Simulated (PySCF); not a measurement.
# RbH: bond curves at several levels of theory

Aim: find the lowest electronic state of RbH, scan its bond at several levels of theory, and get bond length, wavenumber and dissociation energy from each curve.

Computed with PySCF 2.14.0. Level: Rb x2c-SVPall, H x2c-SVPall, spin-free X2C with a Gaussian nucleus.

## (1) The job

Settings of the job:

```yaml
atoms: Rb, H
charge: 0
basis: Rb x2c-SVPall, H x2c-SVPall
Hamiltonian: spin-free X2C with a Gaussian nucleus
basis_functions: 55
electrons_treated: 38
masses_in_u: 84.9118, 1.0078
levels: PBE0, PBE, r²SCAN, PBEsol, M06, MN15, HF, MP2, SCS-MP2, CCSD, CCSD(T)
grid: 80 radial by 434 angular points
occupations: held fixed by the projection of orbital angular momentum
dissociation_limit: Rb + H, each in its ground configuration
starting_distance_in_angstrom: 2.380
values_of_2S_to_try: 0, 2
```

Launch:

```console
OMP_NUM_THREADS=1 python dia.py task.json out
```

Further steps of the session: The PBE0 curve of the state that the search chose; Excited determinants; PBE (GGA); r²SCAN (meta-GGA); PBEsol (GGA); M06; MN15; RHF; MP2 and coupled cluster.

What does the calculation give? Wanted: for each run, Re; ωe; De; μ.

The runs gave:

Lowest PBE0 solution found, without spin–orbit coupling: ¹Σ⁺ (singlet), closed shell. The other levels ran on it alone.

| level | Re (Å) | ωe (cm⁻¹) | De (eV) | μ (D) |
| --- | --- | --- | --- | --- |
| RHF | 2.422 | 919 | 0.81 | -9.39 |
| RHF-MP2 | 2.344 | 939 | 1.29 | n/a |
| RHF-SCS-MP2 | 2.353 | 932 | 1.40 | n/a |
| RHF-CCSD | 2.362 | 899 | 1.49 | n/a |
| RHF-CCSD(T) | 2.358 | 899 | 1.49 | n/a |
| PBE | 2.336 | 917 | 1.73 | -7.12 |
| PBEsol | 2.318 | 930 | 1.80 | -7.14 |
| r²SCAN | 2.351 | 926 | 1.78 | -8.07 |
| PBE0 | 2.332 | 945 | 1.66 | -7.90 |
| M06 | 2.358 | 947 | 2.06 | -8.27 |
| MN15 | 2.356 | 922 | 1.91 | -8.69 |
| measured | 2.367 | 936.94 | n/a | n/a |

De is counted to Rb + H in their ground configurations. A positive dipole means Rb(−)H(+).

Measured values: Huber and Herzberg, Constants of Diatomic Molecules, 1979.

Differences from the measured constants:

| level | Re (mÅ) | ωe (%) |
| --- | --- | --- |
| RHF | +55 | -1.9 |
| RHF-MP2 | -23 | +0.2 |
| RHF-SCS-MP2 | -14 | -0.5 |
| RHF-CCSD | -5 | -4.1 |
| RHF-CCSD(T) | -9 | -4.1 |
| PBE | -31 | -2.1 |
| PBEsol | -49 | -0.7 |
| r²SCAN | -16 | -1.1 |
| PBE0 | -35 | +0.8 |
| M06 | -9 | +1.1 |
| MN15 | -11 | -1.6 |

In words: Judged by the measured constants: best bond length RHF-CCSD (-5 mÅ), worst RHF (+55 mÅ); best wavenumber RHF-MP2 (+0.2 %), worst RHF-CCSD and RHF-CCSD(T) (-4.1 %). In a basis this small the correlated methods are far from their limit, so the ranking is that of method and basis together. Among the levels with a De in the table, it runs from 0.81 eV (RHF) to 2.06 eV (M06).

Correlated steps freeze 9 core orbitals. Spin–orbit coupling is left out.

**Sources of the measured values.**

From Huber and Herzberg, Constants of Diatomic Molecules, 1979, for the gas: bond length Re 2.367 Å; harmonic wavenumber ωe 936.94 cm⁻¹.
